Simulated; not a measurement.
This session for a projected density of states of ZnSn2N2, space group P-4m2 with the program's Python interface holds a mistake.

The cells in order, each with its output:

```python
import warnings

import dft as az
import numpy as np

warnings.simplefilter('ignore', az.DeckWarning)

structure = (
    az.Lattice.from_parameters(3.352326, 3.352326, 8.064209, alpha=90, beta=90, gamma=90)
    .space_group(115, hermann_mauguin='P-4m2')
    .atom('Zn', (0.0, 0.0, 0.0))
    .atom('Sn', (0.5, 0.5, 0.694173))
    .atom('N', (0.5, 0.0, 0.14581))
)
```

```python
len(structure.resolved().sites)
```

    5

```python
model = (
    structure.calculation()
    .functional('pbe')
    .occupations('fixed')
    .kpoints(5, 5, 2)
    .scf(tolerance=1e-07)
    .scf(extra_bands=16)
    .density_of_states(projected=True, energy_step=0.1)
)
out = model.run()
rep = out.report

rep['published_state_doubts']
```

    RunWarning: iter 1: σ=0 fill of 25 bands saw a band overlap (occupied 9.2694 eV > unoccupied 8.3567 eV) — on an unconverged iterate often a transient of an unconverged empty band; one that stands at the close is told there (band_overlap_at_count); if the run fails to converge, the spectrum is likely genuinely metallic at σ=0 — use a smearing of finite width or the tetrahedron method (which not [...]
    RunWarning: the bands overlap at the fill by count (25 filled at each k-point of a channel): the highest filled level, 9.331161 eV at k-index 0, stands 1.0151 eV over the lowest empty one, 8.316050 eV at k-index 10, so that a fill of the lowest levels lies lower and no gap is reported. A metal, or a carrier in a host's bands, wants a smearing of finite width or the tetrahedron method [...]
    ['band_overlap_at_count']

```python
dos = out.density_of_states()
energy = np.asarray(dos.energies_ev) - dos.fermi_ev
curves = {}
for site in out.projected_density_of_states().sites:
    for shell in site.shells:
        weight = sum(np.sum(curve.g_bin_mean_per_ev, axis=0) for curve in shell.curves)
        name = f'{site.species} {shell.label}'
        curves[name] = curves.get(name, 0) + weight
```

```python
print('E-EF   ' + ' '.join(f'{name:>8s}' for name in curves))
for e in np.arange(-6, 6 + 0.1, 0.5):
    print(f'{e:5.1f}  ' + ' '.join(f'{np.interp(e, energy, g):8.3f}' for g in curves.values()))
```

    E-EF      Zn 4S    Zn 3D    Sn 5S    Sn 5P    Sn 4D     N 2S     N 2P
     -6.0     0.242    8.550    0.356    0.429    0.008    0.084    1.047
     -5.5     0.028    0.849    0.264    0.084    0.002    0.076    0.239
     -5.0     0.252    0.850    0.186    0.337    0.006    0.102    0.988
     -4.5     0.060    0.183    0.042    0.128    0.004    0.045    0.355
     -4.0     0.073    0.426    0.130    1.085    0.010    0.092    1.926
     -3.5     0.031    0.169    0.044    0.416    0.007    0.051    1.117
     -3.0     0.035    0.238    0.064    0.637    0.011    0.056    1.922
     -2.5     0.050    0.312    0.141    0.831    0.015    0.058    2.612
     -2.0     0.015    0.173    0.040    0.257    0.004    0.034    1.117
     -1.5     0.004    0.259    0.057    0.258    0.006    0.019    1.790
     -1.0     0.085    0.095    0.297    2.070    0.009    0.063    1.452
     -0.5     0.015    0.042    0.200    0.424    0.004    0.013    0.665
      0.0     0.035    0.034    0.524    0.615    0.004    0.030    0.901
      0.5     0.009    0.007    0.095    0.213    0.001    0.018    0.180
      1.0     0.013    0.007    0.178    0.364    0.001    0.046    0.215
      1.5     0.020    0.007    0.149    0.625    0.002    0.089    0.237
      2.0     0.032    0.006    0.080    0.747    0.003    0.101    0.212
      2.5     0.033    0.011    0.193    1.435    0.004    0.129    0.348
      3.0     0.026    0.003    0.174    0.825    0.003    0.100    0.259
      3.5     0.045    0.002    0.154    0.701    0.002    0.129    0.226
      4.0     0.037    0.001    0.065    0.439    0.001    0.060    0.131
      4.5     0.114    0.002    0.172    0.989    0.003    0.095    0.329
      5.0     0.143    0.003    0.059    0.744    0.002    0.089    0.201
      5.5     0.190    0.004    0.082    2.063    0.002    0.076    0.294
      6.0     0.543    0.002    0.128    0.734    0.002    0.072    0.467

No error stopped it. What is wrong with the input all the same?

The fault: fixed occupations, though the bands overlap at this level of theory. The correction:

```diff
--- before
+++ after
@@
     .functional('pbe')
-    .occupations('fixed')
+    .occupations('fermi_dirac', width=0.05)
     .kpoints(5, 5, 2)
```

Notebook, run cell by cell (the value of a cell's last expression is shown):

(earlier cells as before)

In [3]:
```python
model = (
    structure.calculation()
    .functional('pbe')
    .occupations('fermi_dirac', width=0.05)
    .kpoints(5, 5, 2)
    .scf(tolerance=1e-07)
    .scf(extra_bands=16)
    .density_of_states(projected=True, energy_step=0.1)
)
out = model.run()
rep = out.report

rep['published_state_doubts']
```
Out [3]:
```text
[]
```

In [4]:
```python
dos = out.density_of_states()
energy = np.asarray(dos.energies_ev) - dos.fermi_ev
curves = {}
for site in out.projected_density_of_states().sites:
    for shell in site.shells:
        weight = sum(np.sum(curve.g_bin_mean_per_ev, axis=0) for curve in shell.curves)
        name = f'{site.species} {shell.label}'
        curves[name] = curves.get(name, 0) + weight
```

In [5]:
```python
print('E-EF   ' + ' '.join(f'{name:>8s}' for name in curves))
for e in np.arange(-6, 6 + 0.1, 0.5):
    print(f'{e:5.1f}  ' + ' '.join(f'{np.interp(e, energy, g):8.3f}' for g in curves.values()))
```
```text
E-EF      Zn 4S    Zn 3D    Sn 5S    Sn 5P    Sn 4D     N 2S     N 2P
 -6.0     0.085    5.880    0.138    0.104    0.005    0.003    0.972
 -5.5     0.121    3.451    0.272    0.218    0.005    0.059    0.550
 -5.0     0.022    0.568    0.193    0.079    0.002    0.062    0.187
 -4.5     0.073    0.438    0.118    0.178    0.003    0.069    0.383
 -4.0     0.061    0.164    0.042    0.128    0.005    0.045    0.375
 -3.5     0.077    0.544    0.178    1.317    0.013    0.116    2.550
 -3.0     0.026    0.157    0.037    0.413    0.007    0.045    1.121
 -2.5     0.035    0.244    0.069    0.626    0.014    0.057    2.213
 -2.0     0.044    0.299    0.154    0.837    0.015    0.050    2.565
 -1.5     0.012    0.175    0.037    0.243    0.004    0.029    1.143
 -1.0     0.002    0.246    0.033    0.186    0.005    0.010    1.710
 -0.5     0.070    0.071    0.322    1.896    0.008    0.055    1.179
  0.0     0.013    0.037    0.193    0.506    0.004    0.013    0.598
  0.5     0.027    0.024    0.412    0.524    0.003    0.025    0.655
  1.0     0.009    0.006    0.098    0.213    0.001    0.017    0.173
  1.5     0.013    0.008    0.235    0.379    0.001    0.045    0.238
  2.0     0.018    0.006    0.151    0.567    0.002    0.084    0.217
  2.5     0.025    0.005    0.075    0.594    0.002    0.078    0.169
  3.0     0.043    0.011    0.200    1.347    0.004    0.109    0.320
  3.5     0.028    0.004    0.187    1.020    0.004    0.109    0.275
  4.0     0.049    0.002    0.178    0.758    0.003    0.138    0.239
  4.5     0.033    0.001    0.060    0.398    0.001    0.053    0.118
  5.0     0.131    0.002    0.185    1.018    0.003    0.102    0.335
  5.5     0.158    0.002    0.063    0.725    0.002    0.081    0.202
  6.0     0.184    0.004    0.083    2.007    0.002    0.083    0.302
```

Notes:
- For a metal this k-point mesh is coarse: on a finer one energies can move by several to tens of meV an atom and pressures by half a GPa or more, differences at one mesh by less.
- The structure comes from a database of computed cells and needn't be a stable or known phase.
- Curves are summed over the cell's atoms. Only shells that the potentials hold have channels, so projections don't add up to the total, least of all where a shell is missing (p of most metals); heights and places of peaks move with the mesh.
- The density of states is complete only as far up as bands were computed.
- Run time: 4.9 s on 1 thread of Arm Neoverse V2 (shared host), peak memory 0.39 GiB.

(Lines on the test bed's own set-up are left out of the output.)
